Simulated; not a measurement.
# C₂H₄FNO₂Si: one molecule under many settings, part 2 of 2

Gaussian basis; the settings change from run to run.

### Step 7. LC-wPBE/cc-pVTZ-DK

Set apart from the defaults: charge -1, multiplicity 2, coordinates scaled by 1.25, density fitting with cc-pVTZ-jkfit, a grid of angular degree 47, high accuracy.

File in.yaml:

```yaml
crystal:
  periodic: [false, false, false]
  atoms:
    - {symbol: C, position_ang: [-2.349875, 0.075604, -0.003584]}
    - {symbol: O, position_ang: [-1.157875, -1.228736, 0.047116]}
    - {symbol: Si, position_ang: [0.788911, -1.116970, -0.448596]}
    - {symbol: F, position_ang: [1.012791, -0.838788, -2.402734]}
    - {symbol: N, position_ang: [1.687329, 0.558525, 0.502036]}
    - {symbol: C, position_ang: [2.762565, 1.500048, 0.939835]}
    - {symbol: O, position_ang: [3.768731, 2.442716, 1.396041]}
    - {symbol: H, position_ang: [-1.879110, 1.199330, 0.617296]}
    - {symbol: H, position_ang: [-3.468047, -0.352290, 0.646929]}
    - {symbol: H, position_ang: [-2.678090, 0.381981, -1.294161]}
    - {symbol: H, position_ang: [1.594670, -2.692547, 0.025696]}
basis:
  gaussian: {orbitals: cc-pVTZ-DK, fitting: {mean_field: cc-pVTZ-jkfit}, final_grid: {core_spheres: 20, valence_spheres: 16, degree: 47}}
total_charge: -1
magnetization: {spin_polarized: true, initial_magnetization: 1}
hamiltonian: {xc: {name: LC-wPBE}}
accuracy: high
output: {forces: true}
```

Launch:

```sh
> dft run in.yaml --threads 2 --pin off --events-out ev --progress --plain --max-ram 32768MiB --backend cpu
```

The log of the run (excerpt; [...] marks lines left out):

```text
Functional definition: LC-wPBE
  name "LC-wPBE"
  cite "Vydrov & Scuseria, J. Chem. Phys. 125, 234109 (2006) doi:10.1063/1.2409292"
  cite "Heyd & Scuseria, J. Chem. Phys. 120, 7274 (2004) doi:10.1063/1.1668634"
  cite "Ernzerhof & Perdew, J. Chem. Phys. 109, 3313 (1998) doi:10.1063/1.476928"
  cite "Perdew, Burke & Ernzerhof, Phys. Rev. Lett. 77, 3865 (1996) doi:10.1103/PhysRevLett.77.3865"
  parent pbe
[...]
715 factors; integrals over basis functions are off by at most 8.4e-1 eV
715 factors; integrals over basis functions are off by at most 2.5e-5 eV
[...]
mean field -18327.91707508 eV, -673.5385294008 hartree, gradient 8.5e-8 eV, S^2 0.775532; 2 other end points of the search recorded, 0 dependent functions left out
[...]
reference -18327.91707508 eV, -673.5385294008 hartree; 32, 31 occupied and 238, 239 virtual orbitals, 715 factors
[...]
Atom 1 at    -1.157875    -1.228736     0.047116 Å, force    -1.001864     3.505608    -0.724717 eV/Å
Atom 2 at     0.788911    -1.116970    -0.448596 Å, force    -1.413884     0.418140    -1.625748 eV/Å
Atom 3 at     1.012791    -0.838788    -2.402734 Å, force    -0.403832    -0.711873     3.129347 eV/Å
Atom 4 at     1.687329     0.558525     0.502036 Å, force     8.431003     7.441893     3.546663 eV/Å
Atom 5 at     2.762565     1.500048     0.939835 Å, force    -1.433503    -0.911428    -0.250145 eV/Å
Atom 6 at     3.768731     2.442716     1.396041 Å, force    -7.473293    -7.109722    -3.493118 eV/Å
Atom 7 at    -1.879110     1.199330     0.617296 Å, force    -1.490100    -4.076681    -2.188555 eV/Å
Atom 8 at    -3.468047    -0.352290     0.646929 Å, force     4.070668     1.285518    -2.257159 eV/Å
Atom 9 at    -2.678090     0.381981    -1.294161 Å, force     1.282656    -1.197669     4.508487 eV/Å
Atom 10 at     1.594670    -2.692547     0.025696 Å, force    -0.872298     1.286817    -0.556948 eV/Å
Dipole moment:    -0.866419    -0.048661     0.014794 e Å
```

It took 24 s on 2 threads of AMD EPYC 7R13, shared host; peak memory 0.92 GiB.

Largest force 11.792 eV/Å, ⟨S²⟩ 0.776.

### Step 8. MP2/def2-SVP

Options: the search for lower states set to off.

File in.yaml:

```yaml
crystal:
  periodic: [false, false, false]
  atoms:
    - {symbol: C, position_ang: [-1.879900, 0.060483, -0.002867]}
    - {symbol: O, position_ang: [-0.926300, -0.982989, 0.037693]}
    - {symbol: Si, position_ang: [0.631129, -0.893576, -0.358877]}
    - {symbol: F, position_ang: [0.810232, -0.671031, -1.922187]}
    - {symbol: N, position_ang: [1.349863, 0.446820, 0.401629]}
    - {symbol: C, position_ang: [2.210052, 1.200038, 0.751868]}
    - {symbol: O, position_ang: [3.014985, 1.954173, 1.116833]}
    - {symbol: H, position_ang: [-1.503288, 0.959464, 0.493837]}
    - {symbol: H, position_ang: [-2.774438, -0.281832, 0.517543]}
    - {symbol: H, position_ang: [-2.142472, 0.305585, -1.035329]}
    - {symbol: H, position_ang: [1.275736, -2.154037, 0.020557]}
basis:
  gaussian: {orbitals: def2-SVP}
hamiltonian: {xc: {name: HF}}
correlation: {method: mp2}
scf: {lower_state_search: off}
output: {forces: true}
```

The command is unchanged.

The log of the run (excerpt; [...] marks lines left out):

```text
Functional definition: HF
  name "HF"
  cite "Fock, Z. Phys. 61, 126 (1930) doi:10.1007/BF01340294"
  parent pbe
[...]
1188 factors; integrals over basis functions are off by at most 1.2e-3 eV
[...]
mean field -18241.97304928 eV, -670.3801447077 hartree, gradient 1.8e-6 eV, S^2 0.000000; 0 other end points of the search recorded, 0 dependent functions left out
11 core orbitals not correlated: weight in the atoms' cores, before any rotation towards them, 1.000 or more for the frozen orbitals, at most 0.000 for the correlated occupied ones
reference -18241.97304928 eV, -670.3801447077 hartree; 20, 20 occupied and 91, 91 virtual orbitals, 1188 factors
second order -28.58426685 eV of doubles, -0.00000000 eV of singles
[...]
Total energy: -18270.55731613 eV, -671.4305971394 hartree
Atom 0 at    -1.879900     0.060483    -0.002867 Å, force     0.127400    -0.167989     0.019950 eV/Å
[...]
Atom 2 at     0.631129    -0.893576    -0.358877 Å, force     0.492390    -0.711179     0.727865 eV/Å
Atom 3 at     0.810232    -0.671031    -1.922187 Å, force     0.161834     0.162571    -1.266588 eV/Å
Atom 4 at     1.349863     0.446820     0.401629 Å, force    -0.817588    -0.595289    -0.235272 eV/Å
Atom 5 at     2.210052     1.200038     0.751868 Å, force     0.101146     0.119642     0.063016 eV/Å
Atom 6 at     3.014985     1.954173     1.116833 Å, force     1.057886     0.984302     0.471798 eV/Å
Atom 7 at    -1.503288     0.959464     0.493837 Å, force     0.068766     0.201248     0.100224 eV/Å
Atom 8 at    -2.774438    -0.281832     0.517543 Å, force    -0.210793    -0.039862     0.101163 eV/Å
Atom 9 at    -2.142472     0.305585    -1.035329 Å, force    -0.074273     0.077760    -0.216601 eV/Å
Atom 10 at     1.275736    -2.154037     0.020557 Å, force    -0.019414     0.091589    -0.021080 eV/Å
Dipole moment:    -0.346316    -0.008809     0.074721 e Å
Checks for a lower state left out: starts, cluster_reference, orbital_swaps, neighbouring_geometries, increment
```

Wall time 4 s (2 threads of AMD EPYC 7R13, shared host); peak memory 0.34 GiB.

Largest force 1.520 eV/Å, dipole 1.70 D.

### Step 9. B97/def2-TZVP

Edit in.yaml of step 8 so:

```diff
@@ -15,6 +15,4 @@
 basis:
-  gaussian: {orbitals: def2-SVP}
-hamiltonian: {xc: {name: HF}}
-correlation: {method: mp2}
-scf: {lower_state_search: off}
+  gaussian: {orbitals: def2-TZVP}
+hamiltonian: {xc: {name: B97}}
 output: {forces: true}
```

Launched as before.

The log of the run (excerpt; [...] marks lines left out):

```text
Functional definition: B97
  name "B97"
  cite "Becke, J. Chem. Phys. 107, 8554 (1997) doi:10.1063/1.475007"
[...]
      + integral(e_c_pw_opposite_spin*poly(b97_u_opposite, cos0, cos1, cos2))
1410 factors; their error is unknown
[...]
mean field -18321.83338647 eV, -673.3149579681 hartree, gradient 5.7e-5 eV, S^2 0.000000; 0 other end points of the search recorded, 0 dependent functions left out
[...]
reference -18321.83341364 eV, -673.3149589666 hartree; 31, 31 occupied and 216, 216 virtual orbitals, 1410 factors
Total energy: -18321.83341364 eV, -673.3149589666 hartree
Atom 0 at    -1.879900     0.060483    -0.002867 Å, force    -0.175119     0.154471     0.001657 eV/Å
Atom 1 at    -0.926300    -0.982989     0.037693 Å, force    -0.042259    -0.221897     0.068015 eV/Å
Atom 2 at     0.631129    -0.893576    -0.358877 Å, force     0.127506    -0.187433     0.123156 eV/Å
Atom 3 at     0.810232    -0.671031    -1.922187 Å, force     0.040982     0.019315    -0.294189 eV/Å
Atom 4 at     1.349863     0.446820     0.401629 Å, force    -0.222968    -0.141990    -0.034376 eV/Å
Atom 5 at     2.210052     1.200038     0.751868 Å, force    -0.014522    -0.044381    -0.025914 eV/Å
Atom 6 at     3.014985     1.954173     1.116833 Å, force     0.369175     0.351226     0.171178 eV/Å
Atom 7 at    -1.503288     0.959464     0.493837 Å, force    -0.000351     0.047481     0.023243 eV/Å
Atom 8 at    -2.774438    -0.281832     0.517543 Å, force    -0.051054    -0.010476     0.024682 eV/Å
Atom 9 at    -2.142472     0.305585    -1.035329 Å, force    -0.023634     0.018996    -0.051186 eV/Å
Atom 10 at     1.275736    -2.154037     0.020557 Å, force    -0.007755     0.014690    -0.006266 eV/Å
Dipole moment:    -0.353966    -0.048524     0.076073 e Å
```

It took 13 s on 2 threads of AMD EPYC 7R13, shared host; peak memory 0.77 GiB.

Largest force 0.538 eV/Å, dipole 1.75 D.

### Step 10. SVWN5/6-31++G**

Set apart from the defaults: charge +1, multiplicity 2, coordinates scaled by 1.25.

File in.yaml:

```yaml
crystal:
  periodic: [false, false, false]
  atoms:
    - {symbol: C, position_ang: [-2.349875, 0.075604, -0.003584]}
    - {symbol: O, position_ang: [-1.157875, -1.228736, 0.047116]}
    - {symbol: Si, position_ang: [0.788911, -1.116970, -0.448596]}
    - {symbol: F, position_ang: [1.012791, -0.838788, -2.402734]}
    - {symbol: N, position_ang: [1.687329, 0.558525, 0.502036]}
    - {symbol: C, position_ang: [2.762565, 1.500048, 0.939835]}
    - {symbol: O, position_ang: [3.768731, 2.442716, 1.396041]}
    - {symbol: H, position_ang: [-1.879110, 1.199330, 0.617296]}
    - {symbol: H, position_ang: [-3.468047, -0.352290, 0.646929]}
    - {symbol: H, position_ang: [-2.678090, 0.381981, -1.294161]}
    - {symbol: H, position_ang: [1.594670, -2.692547, 0.025696]}
basis:
  gaussian: {orbitals: "6-31++G**"}
total_charge: 1
magnetization: {spin_polarized: true, initial_magnetization: 1}
hamiltonian: {xc: {name: SVWN5}}
```

Same command.

The log of the run:

```text
Functional definition: SVWN5
  name "SVWN5"
  cite "Dirac, Proc. Camb. Phil. Soc. 26, 376 (1930) doi:10.1017/S0305004100016108"
  cite "Slater, Phys. Rev. 81, 385 (1951) doi:10.1103/PhysRev.81.385"
  cite "Vosko, Wilk & Nusair, Can. J. Phys. 58, 1200 (1980) doi:10.1139/p80-159"
  exchange = slater_x
  correlation = vwn5_c
1519 factors; their error is unknown
mean field evaluation 1: about -18154.4753 eV, gradient 8.8e1 eV
mean field evaluation 2: about -17778.2064 eV, gradient 2.5e2 eV
mean field evaluation 4: about -18141.4066 eV, gradient 1.1e2 eV
mean field evaluation 8: about -18189.7596 eV, gradient 3.6e0 eV
mean field evaluation 16: about -18190.0481 eV, gradient 2.6e-1 eV
mean field evaluation 32: about -18187.5315 eV, gradient 1.3e1 eV
mean field evaluation 64: about -18190.0790 eV, gradient 2.2e-1 eV
mean field -18190.09971125 eV, -668.4738346958 hartree, gradient 8.3e-6 eV, S^2 0.760887; 6 other end points of the search recorded, 0 dependent functions left out
reference -18190.09979198 eV, -668.4738376629 hartree; 31, 30 occupied and 130, 131 virtual orbitals, 1519 factors
Total energy: -18190.09979198 eV, -668.4738376629 hartree
```

Run time: 11 s. Hardware: 2 threads of AMD EPYC 7R13, shared host; peak memory 0.47 GiB.

⟨S²⟩ 0.761.

### Step 11. All runs side by side

```
                 level  charge  multiplicity               geometry  functions  energy (eV)     time
rPW86-PBE/ANO-RCC-VTZP       0             1                 shaken        270   -18373.854     16 s
      PBEsol/def2-SVPD       1             2                relaxed        185   -18235.753     31 s
     BLYP/ANO-RCC-VTZP      -1             2                relaxed        270   -18348.424     29 s
          wPBEh/6-31G*       0             1  relaxed, point charge        117   -18307.754      2 s
      RPA/ANO-RCC-VTZP       0             1                relaxed        270   -18323.200  2.6 min
    LC-wPBE/cc-pVTZ-DK      -1             2                 scaled        270   -18327.917     24 s
          MP2/def2-SVP       0             1                relaxed        122   -18270.557      4 s
         B97/def2-TZVP       0             1                relaxed        247   -18321.833     13 s
       SVWN5/6-31++G**       1             2                 scaled        161   -18190.100     11 s
```

### Step 12. Summary of results

This closing draws on all 2 parts.

| quantity | value |
| --- | --- |
| runs | 9 |
| quickest | wPBEh/6-31G*, 2 s |
| slowest | RPA/ANO-RCC-VTZP, 2.6 min |
| spread of total energies, same state and geometry | 52.6 eV |
| dipole, same state and geometry | 1.70 to 1.75 D |

In words: RPA/ANO-RCC-VTZP took 76 times as long as wPBEh/6-31G*. The jobs differ in tasks and options as well as level. Total energies at one charge and spin differ by 53 eV between levels, so only differences within one level mean anything. Some of these runs are scalar-relativistic and others not, which shifts the totals of all-electron atoms past neon by eV; core potentials, where a basis has them, take the core out of the total altogether. At the PBE0-D4/def2-TZVP geometry and in the same state, runs without warnings or point charges leave forces up to 1.52 eV/Å (MP2/def2-SVP), against 38.3 eV/Å where the atoms were moved.
